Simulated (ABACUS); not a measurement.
# AlSn (P-6m2) in ABACUS: a series of runs, part 2 of 2

ABACUS 3.10.1. The steps go on from the part before.

## 3. Relaxation of cell and atoms, PBE, target pressure 5 GPa, at which the enthalpy is minimised

Contents of INPUT:

```
INPUT_PARAMETERS
suffix              AlSn
calculation         cell-relax
basis_type          lcao
pseudo_dir          ./
orbital_dir         ./
symmetry            1
dft_functional      pbe
ecutwfc             100
pseudo_rcut         7
nspin               1
nbands              13
ks_solver           genelpa
smearing_method     fd
smearing_sigma      0.00367493
scf_thr             1e-07
scf_nmax            100
mixing_type         broyden
mixing_beta         0.7
cal_force           1
cal_stress          1
out_mul             1
relax_nmax          60
force_thr_ev        0.02
relax_method        cg
out_stru            1
stress_thr          0.2
press1              50
press2              50
press3              50
```

Contents of STRU:

```
ATOMIC_SPECIES
Sn 118.7100 Sn.upf
Al 26.9815 Al.upf

NUMERICAL_ORBITAL
Sn_confined-atom_8au_2s2p2d.orb
Al_confined-atom_8au_2s2p1d.orb

LATTICE_CONSTANT
1.8897261246

LATTICE_VECTORS
4.1981056157 0.0000000000 0.0000000000
-2.0990528078 3.6356661109 0.0000000000
0.0000000000 0.0000000000 3.3068470000

ATOMIC_POSITIONS
Direct

Sn
0.0
1
0.3333333333 0.6666666667 0.5000000000 1 1 1

Al
0.0
1
0.0000000000 0.0000000000 0.0000000000 1 1 1
```

Contents of KPT:

```
K_POINTS
0
Gamma
5 5 6 0 0 0
```

Potentials or basis: PseudoDojo NC SR 0.4.1 PBE standard, DZP LCAO (the cutoffs set its grid).

Command:

```console
$ OMP_NUM_THREADS=1 mpirun -np 4 abacus > log
```

It converged, with:

| Item | Value |
| --- | --- |
| Free energy | -2206.8623 eV |
| Relaxed volume | 23.41 Å³/atom |
| Relaxed cell | a = 4.077 Å, b = 4.077 Å, c = 3.252 Å, α = 90.00°, β = 90.00°, γ = 120.00° |
| Space group after relaxing (to 0.05 Å) | P-6m2 (No. 187) |
| Energy change on relaxing (the enthalpy is what falls) | +29.8 meV/atom |
| Ionic steps | 8 |
| Pressure after relaxing | 5.0 GPa |
| Mulliken charges | Sn +0.12; Al -0.12 e |

Step by step:
| step | energy change (eV) | largest force (eV/Å) | pressure (GPa) | volume (Å³) |
| --- | --- | --- | --- | --- |
| 1 | 0.0000 | 0.0000 | 0.52 | 50.47 |
| 2 | 0.1229 | 0.0000 | 7.79 | 45.31 |
| 3 | 0.0523 | 0.0000 | 4.75 | 47.13 |
| 4 | 0.0530 | 0.0000 | 4.76 | 47.08 |
| 5 | 0.0561 | 0.0000 | 4.78 | 46.94 |
| 6 | 0.0666 | 0.0000 | 5.35 | 46.61 |
| 7 | 0.0603 | 0.0000 | 5.02 | 46.80 |
| 8 | 0.0597 | 0.0000 | 4.99 | 46.82 |

Final structure:
```
CELL_PARAMETERS angstrom
4.07742 0.00000 0.00000
-2.03871 3.53115 0.00000
0.00000 0.00000 3.25201
ATOMIC_POSITIONS crystal
Sn 0.33333 0.66667 0.50000
Al 0.00000 0.00000 0.00000
```

Caveat: the atomic orbitals were generated for these runs and aren't a published set; Mulliken charges move with the basis; the basis of atomic orbitals isn't converged, which shifts pressures, moduli and gaps.

## 4. Relaxation of cell and atoms, PBE, target pressure 10 GPa, at which the enthalpy is minimised

INPUT, as its differences from that of step 3:

```diff
@@ -27,4 +27,4 @@
 stress_thr          0.2
-press1              50
-press2              50
-press3              50
+press1              100
+press2              100
+press3              100
```

STRU is that of step 3.

KPT is that of step 3.

Command:

```console
$ OMP_NUM_THREADS=1 mpirun -np 4 abacus > log
```

Hardware: 4 MPI ranks of Intel Xeon 6975P-C (Granite Rapids), shared host.

It converged, with:

- Free energy: -2206.7323 eV
- Relaxed volume: 22.00 Å³/atom
- Relaxed cell: a = 3.983 Å, b = 3.983 Å, c = 3.203 Å, α = 90.00°, β = 90.00°, γ = 120.00°
- Space group after relaxing (to 0.05 Å): P-6m2 (No. 187)
- Energy change on relaxing (the enthalpy is what falls): +94.8 meV/atom
- Ionic steps: 13
- Pressure after relaxing: 10.0 GPa
- Mulliken charges: Sn +0.13; Al -0.13 e

The path:
```csv
step,energy change (eV),largest force (eV/Å),pressure (GPa),volume (Å³)
1,0.0000,0.0000,0.52,50.47
2,0.5818,0.0000,21.10,39.99
3,0.1468,0.0000,8.66,44.84
4,0.1808,0.0000,9.84,44.25
5,0.1810,0.0000,9.83,44.17
6,0.2047,0.0000,9.87,43.90
7,0.2014,0.0000,10.05,43.87
8,0.2021,0.0000,10.44,43.80
9,0.1923,0.0000,10.10,43.95
10,0.1923,0.0000,10.10,43.95
11,0.1918,0.0000,10.08,43.96
12,0.1904,0.0000,10.03,43.98
13,0.1897,0.0000,10.01,43.99
```

Final structure:
```cif
data_structure
_symmetry_space_group_name_H-M 'P 1'
_symmetry_Int_Tables_number 1
_cell_length_a 3.9825
_cell_length_b 3.9825
_cell_length_c 3.2029
_cell_angle_alpha 90.000
_cell_angle_beta 90.000
_cell_angle_gamma 120.000
_cell_volume 43.99
loop_
_atom_site_label
_atom_site_type_symbol
_atom_site_fract_x
_atom_site_fract_y
_atom_site_fract_z
_atom_site_occupancy
Sn1 Sn 0.33333 0.66667 0.50000 1
Al1 Al 0.00000 0.00000 0.00000 1
```

Caveat: the atomic orbitals were generated for these runs and aren't a published set; Mulliken charges move with the basis; the basis of atomic orbitals isn't converged, which shifts pressures, moduli and gaps.

## 5. Relaxation of cell and atoms, PBE, target pressure 20 GPa, at which the enthalpy is minimised

INPUT, as its differences from that of step 4:

```diff
@@ -27,4 +27,4 @@
 stress_thr          0.2
-press1              100
-press2              100
-press3              100
+press1              200
+press2              200
+press3              200
```

STRU is that of step 4.

KPT is that of step 4.

Command:

```console
$ OMP_NUM_THREADS=1 mpirun -np 4 abacus > log
```

The run converged. Its results:

```yaml
Free_energy: -2206.3778 eV
Relaxed_volume: 20.06 Å³/atom
Relaxed_cell: a = 3.847 Å, b = 3.847 Å, c = 3.130 Å, α = 90.00°, β = 90.00°, γ = 120.00°
Space_group_after_relaxing_to_0.05_Å: P-6m2 (No. 187)
Energy_change_on_relaxing_the_enthalpy_is_what_falls: +272.1 meV/atom
Ionic_steps: 16
Pressure_after_relaxing: 20.0 GPa
Mulliken_charges: Sn +0.14; Al -0.14 e
```

The path:
```tsv
step	energy change (eV)	largest force (eV/Å)	pressure (GPa)	volume (Å³)
1	0.0000	0.0000	0.52	50.47
2	3.1852	0.0000	78.96	30.62
3	0.2901	0.0000	13.27	42.72
4	0.4678	0.0000	18.19	40.91
5	1.4167	0.0000	40.58	35.52
6	0.0317	0.0000	2.75	48.25
7	0.0889	0.0000	6.06	46.04
8	0.0889	0.0000	6.06	46.04
9	0.0889	0.0000	6.06	46.04
10	1.6644	0.0000	46.22	34.52
11	0.4411	0.0000	17.46	41.02
12	0.5204	0.0000	19.56	40.33
13	0.5329	0.0000	19.68	40.21
14	0.5314	0.0000	19.66	40.22
15	0.5571	0.0000	20.34	40.01
16	0.5441	0.0000	20.00	40.12
```

Final structure:
```
CELL_PARAMETERS angstrom
3.84703 0.00000 0.00000
-1.92351 3.33162 0.00000
0.00000 0.00000 3.13001
ATOMIC_POSITIONS crystal
Sn 0.33333 0.66667 0.50000
Al 0.00000 0.00000 0.00000
```

Caveat: the atomic orbitals were generated for these runs and aren't a published set; the volume moved by over 15 %; Mulliken charges move with the basis; the basis of atomic orbitals isn't converged, which shifts pressures, moduli and gaps.

## 6. Relaxation of cell and atoms, PBE, target pressure 30 GPa, at which the enthalpy is minimised

INPUT, as its differences from that of step 5:

```diff
@@ -27,4 +27,4 @@
 stress_thr          0.2
-press1              200
-press2              200
-press3              200
+press1              300
+press2              300
+press3              300
```

STRU is that of step 5.

KPT is that of step 5.

Potentials or basis: PseudoDojo NC SR 0.4.1 PBE standard, DZP LCAO (the cutoffs set its grid).

Command:

```console
$ OMP_NUM_THREADS=1 mpirun -np 4 abacus > log
```

Results (log left out):

* Free energy: -2205.9666 eV
* Relaxed volume: 18.73 Å³/atom
* Relaxed cell: a = 3.748 Å, b = 3.748 Å, c = 3.079 Å, α = 90.00°, β = 90.00°, γ = 120.00°
* Space group after relaxing (to 0.05 Å): P-6m2 (No. 187)
* Energy change on relaxing (the enthalpy is what falls): +477.6 meV/atom
* Ionic steps: 36
* Pressure after relaxing: 30.0 GPa
* Mulliken charges: Sn +0.15; Al -0.15 e

The path:
```
step  energy change (eV)  largest force (eV/Å)  pressure (GPa)  volume (Å³)
   1              0.0000                0.0000            0.52        50.47
   2             10.0238                0.0000          232.20        22.85
   3              0.1199                0.0000            7.67        45.35
   4              0.5100                0.0000           19.29        40.54
   5              3.0694                0.0000           76.48        30.85
   6              0.0729                0.0000           -2.91        54.35
   7              0.0480                0.0000            3.07        47.93
   8              0.0480                0.0000            3.07        47.93
   9              0.0480                0.0000            3.07        47.93
  10              5.8203                0.0000          136.36        26.56
  11              0.5163                0.0000           19.28        40.34
  12              0.8062                0.0000           26.62        38.31
  13              2.4924                0.0000           64.26        32.08
  14              0.0676                0.0000            3.14        47.86
  15              0.1672                0.0000            8.08        44.75
  16              0.1672                0.0000            8.08        44.75
  17              0.1672                0.0000            8.08        44.75
  18              3.3482                0.0000           82.63        30.18
  19              0.7359                0.0000           24.61        38.75
  20              0.9142                0.0000           29.03        37.68
  21              0.9177                0.0000           29.10        37.66
  22              0.9284                0.0000           29.33        37.60
  23              0.9291                0.0000           29.35        37.60
  24              0.9311                0.0000           29.40        37.58
  25              0.9320                0.0000           29.42        37.58
  26              0.9346                0.0000           29.49        37.57
  27              0.9358                0.0000           29.52        37.56
  28              0.9393                0.0000           29.60        37.54
  29              0.9406                0.0000           29.63        37.53
  30              0.9447                0.0000           29.73        37.51
  31              0.9460                0.0000           29.77        37.50
  32              0.9500                0.0000           29.86        37.48
  33              0.9509                0.0000           29.89        37.48
  34              0.9537                0.0000           29.96        37.46
  35              0.9541                0.0000           29.97        37.46
  36              0.9553                0.0000           30.00        37.45
```

Final structure:
```yaml
crystal:
  lattice:
    - [3.74781, 0.00000, 0.00000]
    - [-1.87390, 3.24570, 0.00000]
    - [0.00000, 0.00000, 3.07903]
  atoms:
    - { symbol: Sn, position: [0.33333, 0.66667, 0.50000] }
    - { symbol: Al, position: [0.00000, 0.00000, 0.00000] }
```

Caveat: the atomic orbitals were generated for these runs and aren't a published set; the volume moved by over 15 %; Mulliken charges move with the basis; the basis of atomic orbitals isn't converged, which shifts pressures, moduli and gaps.

## 7. The runs side by side

| cell | pressure (GPa) |
| --- | --- |
| relaxed to 20 GPa | 20.0 |
| relaxed to 5 GPa | 5.0 |
| relaxed to 10 GPa | 10.0 |
| relaxed to 30 GPa | 30.0 |

Alike in all rows: task relaxation of cell and atoms; level PBE; potentials or basis PseudoDojo NC SR 0.4.1 PBE standard, DZP LCAO (the cutoffs set its grid); no spin polarisation; k mesh 5 × 5 × 6; cutoff (eV) 1361; smearing fermi-dirac 0.05 eV.

Caveats: the atomic orbitals were generated for these runs and aren't a published set; the basis of atomic orbitals isn't converged, which shifts pressures, moduli and gaps; the volume moved by over 15 % (some runs).

Absolute energies hang on the potentials; compare differences alone.
